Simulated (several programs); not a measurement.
Many methods on one cell: OH3Cl (R3m)

OH3Cl (R3m) from a database of computed structures, relaxed with r2SCAN+rVV10 in the unnamed code, was computed with several methods. The symmetry is R3m (No. 160, trigonal); conventional cell a = 4.827 Å, c = 8.074 Å, 10.86 Å³ an atom. H has 1 O at 1.01 Å and 1 Cl at 1.93 Å; Cl has 3 H at 1.93 Å; O has 3 H at 1.01 Å. No spin polarisation and no zero-point or thermal motion.

```yaml
crystal:
  lattice:
    - [2.41341, 1.39338, 2.69120]
    - [-2.41341, 1.39338, 2.69120]
    - [0.00000, -2.78677, 2.69120]
  atoms:
    - { symbol: H, position: [0.64397, 0.30004, 0.30004] }
    - { symbol: H, position: [0.30004, 0.64397, 0.30004] }
    - { symbol: H, position: [0.30004, 0.30004, 0.64397] }
    - { symbol: Cl, position: [0.00412, 0.00412, 0.00412] }
    - { symbol: O, position: [0.45582, 0.45582, 0.45582] }
```

Gaps and times are for a single point on this cell; volume and bulk modulus come from each method's own relaxation or energy curve at fixed shape, which is too stiff where a cell has free coordinates or axes. Times are rough, from shared hosts (Arm Neoverse V1; Arm Neoverse V2), and each method has its own mesh and cell size. A double dagger marks a value from a curve with shape and coordinates held. PM6 (MOPAC), PM7 (MOPAC), GFN1-xTB (tblite), GFN2-xTB (tblite) treat a cluster of cells at its zone centre, which samples few k points: where these miss a band edge, the gap comes out too large for that reason alone. Gaps from k meshes are read at a limited set of points (mesh, symmetry points, PBE's band edges), so each method's own least gap may be somewhat smaller. xTB and the PM methods were fitted mostly to molecules, and can miss a solid's gap by electronvolts. Minimal bases can be far off for gaps. PBE/DZVP lies far from plane-wave PBE here, an effect of basis or sampling. Times of the plane-wave rungs are withheld (a dash), since they come from other jobs, hosts and meshes; the meshes of hybrids and Hartree-Fock don't converge their gaps to the digits shown. Curves at held shape can't give the bulk modulus of a layered or molecular crystal, so none is listed. GLLB-SC's gap includes the derivative discontinuity. d marks a direct gap, i an indirect one (no mark: not told apart), a dash a value that wasn't computed or didn't pass its checks.

```csv
method,kind,gap (eV),own volume (Å³/atom),bulk modulus (GPa),atoms computed,processor time
PBE-D3(BJ),semilocal,–,12.06,–,5,–
r2SCAN+rVV10,semilocal,–,10.86,–,5,–
PBE-D4,semilocal,–,12.15,–,5,–
"light PBE (260 eV, its own mesh)",light plane-wave,5.34 d,–,–,5,0.89 s
GFN1-xTB (tblite),tight binding,6.58,10.27‡,–,cluster,–
PM6 (MOPAC),semi-empirical,11.70,–,–,cluster,–
PM7 (MOPAC),semi-empirical,11.34,10.53‡,–,cluster,–
GFN2-xTB (tblite),tight binding,8.84,10.48‡,–,cluster,–
PBE,semilocal,5.40 d,–,–,5,–
PBE/SZV (CP2K),small basis,8.62 d,–,–,5,–
LDA,semilocal,5.02 d,–,–,5,–
GLLB-SC (GPAW),model potential,9.32,–,–,5,–
PBE/DZVP (CP2K),small basis,8.94 d,11.26‡,–,5,–
r2SCAN,semilocal,6.00 d,–,–,5,–
LC-ωPBE,hybrid,12.41 d,–,–,5,–
PBE0,hybrid,7.57 d,–,–,5,–
HSE06,hybrid,6.83 d,–,–,5,–
DDH-PBE0,hybrid,8.77 d,–,–,5,–
```

Against HSE06 (6.83 eV) the nearest gap at the points sampled is that of GFN1-xTB (tblite) (-0.25 eV) and the farthest that of LC-ωPBE (+5.58 eV). HSE06 is only a yardstick of convenience: for gaps this wide it usually falls short of measured ones, so a larger value can be the better one.
